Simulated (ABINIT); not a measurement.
# GaAs (P6_3mc) in ABINIT: settings compared

Aim: see how the results for GaAs move with the level of theory and the settings. Levels: PBEsol, LDA. Tasks: single point.

Everything below comes from runs of ABINIT 10.8.3 (patched build). Logs are shortened: lines on timing, memory, paths and dates and some standing lists are left out, and cuts for length are marked. The log counts tension as positive stress, the text compression.

## Step 1: The crystal as given

Symmetry: P6_3mc, No. 186, hexagonal system. The conventional cell has a = 3.994 Å, b = 3.994 Å, c = 6.586 Å, α = 90.00°, β = 90.00°, γ = 120.00°. Around As (site symmetry 3m) lie 4 Ga at 2.45 to 2.46 Å. Around Ga (site symmetry 3m) lie 4 As at 2.45 to 2.46 Å.

Measurements of this composition are mostly on another form, of space group No. 216.

## Step 2: Single point, PBEsol

run.abi

```
# Pseudopotentials
pp_dirpath "./"
pseudos "As.upf, Ga.upf"

# Structure
acell 7.5467921916 7.5467921915 12.445942596
rprim
     1.0000000000     0.0000000000     0.0000000000
    -0.5000000000     0.8660254038     0.0000000000
     0.0000000000     0.0000000000     1.0000000000
ntypat 2
znucl 33 31
natom 4
typat 1 1 2 2
xcart
     1.9967952218     1.1528502586     5.7563641512
    -0.0000000002     2.3057005175     2.4633095562
     1.9967952218     1.1528502586     3.2929498759
    -0.0000000002     2.3057005175     6.5860044709 Angstrom

# Plane-wave basis
ecut 38.0

# k points
kptopt 1
ngkpt 6 6 3
nshiftk 1
shiftk 0.0 0.0 0.0

# Exchange and correlation
ixc -116133

# Bands and occupations
nband 34
occopt 3
tsmear 0.05 eV

# SCF cycle
nstep 100
tolvrs 1.0e-10

# Output
iomode 3
prtwf 0
prteig 0
prtebands 0
enunit 1
prtvol 2
prtden 1
prtvha 1
prtvclmb 1
prtpot 1
prtelf 1
```

Potentials or basis: PseudoDojo NC SR PBEsol v0.4.1 standard.

Run with:

```sh
$ mpirun --bind-to none -np 4 abinit run.abi > log 2>&1
```

run.abo:

```text
.Version 10.8.3 of ABINIT
 Symmetries : space group P6_3 m c (#186); Bravais hP (primitive hexag.)
================================================================================
 Values of the parameters that define the memory need of the present run
     intxc =       0    ionmov =       0      iscf =       7    lmnmax =       6
     lnmax =       6     mgfft =      72  mpssoang =       3    mqgrid =    3454
     natom =       4  nloc_mem =       1    nspden =       1   nspinor =       1
    nsppol =       1      nsym =      12    n1xccc =    2501    ntypat =       2
    occopt =       3   xclevel =       2
       mpw =        6910          nfft =      145800          nkpt =          14
================================================================================
================================================================================

--------------------------------------------------------------------------------
------------- Echo of variables that govern the present computation ------------
--------------------------------------------------------------------------------
 -outvars: echo values of preprocessed input variables --------
            acell      7.5467921916E+00  7.5467921915E+00  1.2445942596E+01 Bohr
              amu      7.49215900E+01  6.97230000E+01
             ecut      3.80000000E+01 Hartree
           enunit           1
              ixc     -116133
         kptrlatt        6    0    0      0    6    0      0    0    3
          kptrlen      3.73378278E+01
            natom           4
            nband          34
            ngfft          45      45      72
             nkpt          14
            nstep         100
             nsym          12
           ntypat           2
           occopt           3
        prtebands           0
           prteig           0
           prtelf           1
           prtpot           1
         prtvclmb           1
           prtvha           1
           prtvol           2
            prtwf           0
            rprim      1.0000000000E+00  0.0000000000E+00  0.0000000000E+00
                      -5.0000000000E-01  8.6602540380E-01  0.0000000000E+00
                       0.0000000000E+00  0.0000000000E+00  1.0000000000E+00
          spgroup         186
           tolvrs      1.00000000E-10
           tsmear      1.83746611E-03 Hartree
            typat      1  1  2  2
           xangst      1.9967952209E+00  1.1528502591E+00  5.7563641490E+00
                       6.7787770001E-10  2.3057005170E+00  2.4633095562E+00
                       1.9967952209E+00  1.1528502591E+00  3.2929498759E+00
                       6.7787770001E-10  2.3057005170E+00  6.5860044687E+00
            xcart      3.7733960971E+00  2.1785712538E+00  1.0877951723E+01
                       1.2810031999E-09  4.3571425055E+00  4.6549804245E+00
                       3.7733960971E+00  2.1785712538E+00  6.2227734118E+00
                       1.2810031999E-09  4.3571425055E+00  1.2445744710E+01
             xred      6.6666666700E-01  3.3333333367E-01  8.7401590025E-01
                       3.3333333366E-01  6.6666666700E-01  3.7401590025E-01
                       6.6666666700E-01  3.3333333367E-01  4.9998410034E-01
                       3.3333333366E-01  6.6666666700E-01  9.9998410034E-01
            znucl       33.00000   31.00000

================================================================================

 chkinp: Checking input parameters for consistency.

================================================================================
== DATASET  1 ==================================================================

--- !DatasetInfo
iteration_state: {dtset: 1, }
dimensions: {natom: 4, nkpt: 14, mband: 34, nsppol: 1, nspinor: 1, nspden: 1, mpw: 6910, }
cutoff_energies: {ecut:  38.0, pawecutdg:  -1.0, }
electrons: {nelect:   5.60000000E+01, charge:   0.00000000E+00, occopt:   3.00000000E+00, tsmear:   1.83746611E-03, }
meta: {optdriver: 0, ionmov: 0, optcell: 0, iscf: 7, paral_kgb: 0, }
...

 Real(R)+Recip(G) space primitive vectors, cartesian coordinates (Bohr,Bohr^-1):
 R(1)=  7.5467922  0.0000000  0.0000000  G(1)=  0.1325066  0.0765027  0.0000000
 R(2)= -3.7733961  6.5357138  0.0000000  G(2)=  0.0000000  0.1530055  0.0000000
 R(3)=  0.0000000  0.0000000 12.4459426  G(3)=  0.0000000  0.0000000  0.0803475
 Unit cell volume ucvol=  6.1387961E+02 bohr^3
 Angles (23,13,12)=  9.00000000E+01  9.00000000E+01  1.20000000E+02 degrees

 getcut: wavevector=  0.0000  0.0000  0.0000  ngfft=  45  45  72
         ecut(hartree)=     38.000   => boxcut(ratio)=   2.08472

--- Pseudopotential description ------------------------------------------------
- pspini: atom type   1  psp file is ./As.upf
12 -116133 2 -1 1342                          pspcod,pspxc,lmax,lloc,mmax
     nproj     2     2     2
[... 110 lines left out ...]
   0.3333  0.0000  0.0000    1  8.41862E-06 kpt; spin; max resid(k); each band:
  3.04E-17 2.46E-17 1.40E-17 1.95E-17 2.06E-17 1.19E-17 7.90E-18 1.27E-17
  9.68E-18 8.11E-18 4.10E-16 3.62E-16 3.01E-16 2.44E-16 1.16E-16 1.71E-16
  2.36E-16 1.37E-16 1.49E-16 1.10E-16 2.14E-16 3.03E-16 6.61E-17 1.37E-16
  1.16E-16 6.49E-17 2.83E-16 8.69E-17 1.85E-16 2.49E-16 4.88E-16 7.21E-16
[... 52 lines left out ...]
  1.68E-16 1.38E-16 1.45E-16 1.37E-16 1.98E-16 2.48E-16 1.41E-16 1.47E-16
  1.23E-16 1.14E-16 1.22E-16 2.14E-16 2.08E-16 6.29E-16 3.96E-15 1.43E-14
  1.06E-12 2.37E-09
   0.3333  0.1667  0.3333    1  2.69643E-07 kpt; spin; max resid(k); each band:
  2.51E-17 2.71E-17 1.34E-17 1.38E-17 1.90E-17 1.57E-17 7.03E-18 8.32E-18
  9.18E-18 9.49E-18 3.99E-16 3.96E-16 2.36E-16 2.31E-16 2.14E-16 1.87E-16
  1.72E-16 1.52E-16 1.48E-16 1.28E-16 2.68E-16 2.95E-16 7.54E-17 9.02E-17
  1.12E-16 1.61E-16 1.16E-16 2.20E-16 1.69E-16 2.50E-16 2.68E-16 6.84E-16
  1.48E-15 2.70E-07
   0.3333  0.3333  0.3333    1  9.90111E-11 kpt; spin; max resid(k); each band:
  2.51E-17 2.51E-17 1.54E-17 2.13E-17 2.13E-17 1.63E-17 6.87E-18 9.32E-18
  9.32E-18 1.03E-17 3.90E-16 3.88E-16 2.22E-16 2.18E-16 2.23E-16 2.06E-16
  1.17E-16 1.55E-16 1.51E-16 1.18E-16 3.07E-16 3.07E-16 5.82E-17 5.82E-17
  5.77E-17 6.71E-17 1.98E-16 1.99E-16 1.66E-16 1.67E-16 2.90E-16 1.32E-14
  8.00E-11 9.90E-11
 reduced coordinates (array xred) for    4 atoms
       0.666666666998      0.333333333665      0.874015900254
       0.333333333665      0.666666666998      0.374015900254
       0.666666666998      0.333333333665      0.499984100344
       0.333333333665      0.666666666998      0.999984100344
 rms dE/dt=  1.4462E-03; max dE/dt=  2.4761E-03; dE/dt below (all hartree)
    1      -0.000000000000     -0.000000000000      0.002476119248
    2      -0.000000000000     -0.000000000000      0.002476119248
    3       0.000000000000     -0.000000000000     -0.002533308958
    4       0.000000000000      0.000000000000     -0.002533308958

 cartesian coordinates (angstrom) at end:
    1      1.99679522092212     1.15285025908245     5.75636414897101
    2      0.00000000067788     2.30570051701755     2.46330955620000
    3      1.99679522092212     1.15285025908245     3.29294987590000
    4      0.00000000067788     2.30570051701755     6.58600446867101

 cartesian forces (hartree/bohr) at end:
    1      0.00000000000000     0.00000000000000    -0.00020124744140
    2      0.00000000000000     0.00000000000000    -0.00020124744140
    3     -0.00000000000000    -0.00000000000000     0.00020124744140
    4     -0.00000000000000    -0.00000000000000     0.00020124744140
 frms,max,avg= 1.1619026E-04 2.0124744E-04   0.000E+00  0.000E+00  2.298E-06 h/b

 cartesian forces (eV/Angstrom) at end:
    1      0.00000000000000     0.00000000000000    -0.01034855951834
    2      0.00000000000000     0.00000000000000    -0.01034855951834
    3     -0.00000000000000    -0.00000000000000     0.01034855951834
    4     -0.00000000000000    -0.00000000000000     0.01034855951834
 frms,max,avg= 5.9747436E-03 1.0348560E-02   0.000E+00  0.000E+00  1.181E-04 e/A
 length scales=  7.546792191600  7.546792191500 12.445942596000 bohr
              =  3.993590440506  3.993590440453  6.586109185542 angstroms
 Fermi (or HOMO) energy (eV) =   4.16493   Average Vxc (eV)= -10.14260
 Eigenvalues (   eV  ) for nkpt=  14  k points:
 kpt#   1, nband= 34, wtk=  0.00926, kpt=  0.0000  0.0000  0.0000 (reduced coord)
 -31.35794  -31.35727  -31.35338  -31.35338  -31.35279  -31.35279  -31.34430  -31.34430
 -31.34378  -31.34378  -11.03080  -10.95323  -10.95038  -10.95038  -10.93792  -10.93792
 -10.88287  -10.88287  -10.87060  -10.87060   -8.86185   -7.12825   -2.79332    2.69753
   2.69753    3.76327    3.94973    3.94973    4.34450    4.58059    7.40042    7.40042
   7.76534    9.31091
 kpt#   2, nband= 34, wtk=  0.05556, kpt=  0.1667  0.0000  0.0000 (reduced coord)
 -31.35769  -31.35727  -31.35364  -31.35339  -31.35304  -31.35271  -31.34447  -31.34412
 -31.34396  -31.34361  -11.03906  -10.97341  -10.94727  -10.94459  -10.93033  -10.93021
 -10.88576  -10.88244  -10.87470  -10.86924   -8.57580   -6.91218   -2.67132    0.89397
   1.61296    2.20008    3.37753    3.58741    5.68121    5.96561    7.53109    7.98507
   8.14429    9.57571
 kpt#   3, nband= 34, wtk=  0.05556, kpt=  0.3333  0.0000  0.0000 (reduced coord)
 -31.35737  -31.35723  -31.35387  -31.35330  -31.35329  -31.35250  -31.34447  -31.34413
 -31.34367  -31.34324  -11.05449  -11.01464  -10.93747  -10.93572  -10.91623  -10.91482
 -10.89161  -10.88183  -10.87785  -10.86606   -7.81420   -6.45442   -2.74524   -0.74092
  -0.31954    1.49543    2.29537    2.97866    5.39941    6.26772    7.85186    8.47724
[... 52 lines left out ...]
 -10.88480  -10.88356  -10.87567  -10.87203   -7.76905   -7.06219   -1.99471   -0.83796
   0.74445    1.37906    2.12920    2.47596    6.07006    7.11860    8.01868    8.14094
   8.60980    9.24314
 kpt#  13, nband= 34, wtk=  0.22222, kpt=  0.3333  0.1667  0.3333 (reduced coord)
 -31.35713  -31.35707  -31.35353  -31.35334  -31.35304  -31.35267  -31.34416  -31.34407
 -31.34343  -31.34326  -11.04892  -11.03699  -10.92975  -10.92747  -10.91918  -10.91673
 -10.88672  -10.88280  -10.87482  -10.87100   -7.01328   -6.56528   -2.78112   -2.21902
   0.40984    1.17307    1.29542    2.28349    5.73877    6.79612    7.65724    8.19286
   8.64177   10.54335
 kpt#  14, nband= 34, wtk=  0.03704, kpt=  0.3333  0.3333  0.3333 (reduced coord)
 -31.35699  -31.35699  -31.35343  -31.35329  -31.35329  -31.35278  -31.34387  -31.34368
 -31.34368  -31.34349  -11.04547  -11.04547  -10.93059  -10.91987  -10.91987  -10.91713
 -10.88215  -10.87991  -10.87991  -10.87628   -6.53735   -6.53735   -2.70971   -2.70971
  -0.30654    0.51215    1.80509    1.80509    6.53413    6.53413    7.33078    9.91666
  10.05979   10.05979
 Total charge density [el/Bohr^3]
)     Maximum=    2.4078E+00  at reduced coord.    0.5778    0.2889    0.8472
)Next maximum=    2.4078E+00  at reduced coord.    0.2889    0.5778    0.3472
)     Minimum=    5.0168E-05  at reduced coord.    0.3333    0.6667    0.0000
)Next minimum=    5.0168E-05  at reduced coord.    0.6667    0.3333    0.5000
   Integrated=    5.6000E+01

--- !EnergyTerms
iteration_state     : {dtset: 1, }
comment             : Components of total free energy in Hartree
kinetic             :  2.77586764510209E+02
hartree             :  1.15133951576331E+02
xc                  : -8.84622255882763E+01
Ewald energy        : -1.97643245753986E+02
psp_core            :  9.72460909855832E+00
local_psp           : -3.00389854935631E+02
non_local_psp       : -1.80561208583210E+02
internal            : -3.64611209676005E+02
'-kT*entropy'       : -9.23554440577035E-06
total_energy        : -3.64611218911550E+02
total_energy_eV     : -9.92157670742011E+03
band_energy         : -3.19114673781661E+01
...

 Cartesian components of stress tensor (hartree/bohr^3)
  sigma(1 1)=  3.98936338E-05  sigma(3 2)=  0.00000000E+00
  sigma(2 2)=  3.98936337E-05  sigma(3 1)=  0.00000000E+00
  sigma(3 3)=  4.55755052E-05  sigma(2 1)= -1.21494777E-13

-Cartesian components of stress tensor (GPa)         [Pressure= -1.2294E+00 GPa]
- sigma(1 1)=  1.17371123E+00  sigma(3 2)=  0.00000000E+00
- sigma(2 2)=  1.17371123E+00  sigma(3 1)=  0.00000000E+00
- sigma(3 3)=  1.34087766E+00  sigma(2 1)= -3.57449974E-09

== END DATASET(S) ==============================================================
================================================================================

 -outvars: echo values of variables after computation  --------
            acell      7.5467921916E+00  7.5467921915E+00  1.2445942596E+01 Bohr
           etotal     -3.6461121891E+02
            fcart      3.5679334408E-28  1.4419631328E-27 -2.0124744140E-04
                       3.5679334408E-28  1.2359683995E-28 -2.0124744140E-04
                      -4.9951068172E-28 -7.0038209305E-28  2.0124744140E-04
                      -2.1407600645E-28 -8.6517787965E-28  2.0124744140E-04
            rprim      1.0000000000E+00  0.0000000000E+00  0.0000000000E+00
                      -5.0000000000E-01  8.6602540380E-01  0.0000000000E+00
                       0.0000000000E+00  0.0000000000E+00  1.0000000000E+00
           strten      3.9893633837E-05  3.9893633687E-05  4.5575505168E-05
                       0.0000000000E+00  0.0000000000E+00 -1.2149477687E-13
           xangst      1.9967952209E+00  1.1528502591E+00  5.7563641490E+00
                       6.7787770001E-10  2.3057005170E+00  2.4633095562E+00
                       1.9967952209E+00  1.1528502591E+00  3.2929498759E+00
                       6.7787770001E-10  2.3057005170E+00  6.5860044687E+00
             xred      6.6666666700E-01  3.3333333367E-01  8.7401590025E-01
                       3.3333333366E-01  6.6666666700E-01  3.7401590025E-01
                       6.6666666700E-01  3.3333333367E-01  4.9998410034E-01
                       3.3333333366E-01  6.6666666700E-01  9.9998410034E-01
 Calculation completed.
```

It took 39 s on 4 MPI ranks of Intel Xeon 6975P-C (Granite Rapids), shared host; peak memory 0.4 GiB.

Results:

```
Free energy                                           : -9921.5767 eV
Pressure                                              : -1.2 GPa
Largest force                                         : 0.010 eV/Å
Band gap on the k mesh                                : 0.39 eV, direct
Valence electrons inside the program's atomic spheres : As 12.38; Ga 10.80
```

Forces in eV/Å, atoms in the order of the input:
```
As   0.000  0.000 -0.010
As   0.000  0.000 -0.010
Ga   0.000  0.000  0.010
Ga   0.000  0.000  0.010
```

Stress tensor (GPa, compression positive):
```
-1.17  0.00  0.00
 0.00 -1.17  0.00
 0.00  0.00 -1.34
```

A hybrid or GW would open this gap; PBEsol tends to underestimate it.

## Step 3: Single point, LDA

run.abi

```
pp_dirpath "./"
pseudos "As.upf, Ga.upf"

acell 3*1.0
rprim
     7.5467921916     0.0000000000     0.0000000000
    -3.7733960958     6.5357137549     0.0000000000
     0.0000000000     0.0000000000    12.4459425960
ntypat 2
znucl 33 31
natom 4
typat 1 1 2 2
xcart
     3.7733960962     2.1785712514    10.8779517194
    -0.0000000004     4.3571425035     4.6549804214
     3.7733960962     2.1785712514     6.2227734075
    -0.0000000004     4.3571425035    12.4457447055

ecut 36.0

kptopt 1
ngkpt 6 6 3
nshiftk 1
shiftk 0.0 0.0 0.0

ixc 7

nband 34
occopt 3
tsmear 0.00183747

nstep 100
tolvrs 1.0e-10

iomode 3
prtwf 0
prtden 0
prteig 0
prtebands 0
enunit 1
prtvol 2
```

Potentials or basis: PseudoDojo NC SR LDA v0.4.1 standard.

Run with:

```sh
$ abinit run.abi > log 2>&1
```

Wall time 2.6 min (1 thread of Arm Neoverse V1, shared host); peak memory 0.13 GiB.

Results (log left out):

| Item | Value |
| --- | --- |
| Free energy | -9924.4347 eV |
| Largest force | 0.004 eV/Å |
| Band gap on the k mesh | 0.23 eV, direct |
| Valence electrons inside the program's atomic spheres | As 12.39; Ga 10.82 |

Forces on the atoms (eV/Å):
```
As   0.000  0.000 -0.004
As   0.000  0.000 -0.004
Ga   0.000  0.000  0.004
Ga   0.000  0.000  0.004
```

Levels at points of the mesh, in eV from the valence-band top:
| k point | band 24 | band 25 | band 26 | band 27 | band 28 | band 29 | band 30 | band 31 | band 32 | band 33 |
| --- | --- | --- | --- | --- | --- | --- | --- | --- | --- | --- |
| (0.00, 0.00, 0.00) | -1.25 | -1.25 | -0.19 | 0.00 | 0.00 | 0.23 | 0.55 | 3.44 | 3.44 | 3.80 |
| (0.50, 0.00, 0.00) | -5.91 | -4.13 | -2.72 | -2.44 | -1.22 | 1.21 | 2.16 | 3.70 | 4.52 | 5.47 |

Caveat: the cutoff is too short for stress, so the log's stress isn't used.

## Step 4: Single point, LDA

run.abi

```
pp_dirpath "./"
pseudos "As.upf, Ga.upf"

acell 7.5467921916 7.5467921915 12.445942596
rprim
     1.0000000000     0.0000000000     0.0000000000
    -0.5000000000     0.8660254038     0.0000000000
     0.0000000000     0.0000000000     1.0000000000
ntypat 2
znucl 33 31
natom 4
typat 1 1 2 2
xred
     0.6666666667     0.3333333333     0.8740159000
     0.3333333333     0.6666666667     0.3740159000
     0.6666666667     0.3333333333     0.4999841000
     0.3333333333     0.6666666667     0.9999841000

ecut 979.609905 eV

kptopt 1
ngkpt 6 6 3
nshiftk 1
shiftk 0.0 0.0 0.0

ixc 7

nband 34
occopt 3
tsmear 0.05 eV

nstep 100
tolvrs 1.0e-10

iomode 3
prtwf 0
prtden 0
prteig 0
prtebands 0
prtvol 2
```

Run with:

```sh
$ abinit run.abi > log 2>&1
```

It took 2.6 min on 1 thread of Arm Neoverse V1, shared host; peak memory 0.13 GiB.

The run converged. Its results:

* Free energy: -9924.4347 eV
* Largest force: 0.004 eV/Å
* Band gap on the k mesh: 0.23 eV, direct
* Valence electrons inside the program's atomic spheres: As 12.39; Ga 10.82

Forces on the atoms (eV/Å):
```
As   0.000  0.000 -0.004
As   0.000  0.000 -0.004
Ga   0.000  0.000  0.004
Ga   0.000  0.000  0.004
```

Levels at points of the mesh, in eV from the valence-band top:
| k point | band 24 | band 25 | band 26 | band 27 | band 28 | band 29 | band 30 | band 31 | band 32 | band 33 |
| --- | --- | --- | --- | --- | --- | --- | --- | --- | --- | --- |
| (0.00, 0.00, 0.00) | -1.25 | -1.25 | -0.19 | 0.00 | 0.00 | 0.23 | 0.55 | 3.44 | 3.44 | 3.80 |
| (0.50, 0.00, 0.00) | -5.91 | -4.13 | -2.72 | -2.44 | -1.22 | 1.21 | 2.16 | 3.70 | 4.52 | 5.47 |

Caveat: the cutoff is too short for stress, so the log's stress isn't used. A hybrid or GW would open this gap; LDA tends to underestimate it.
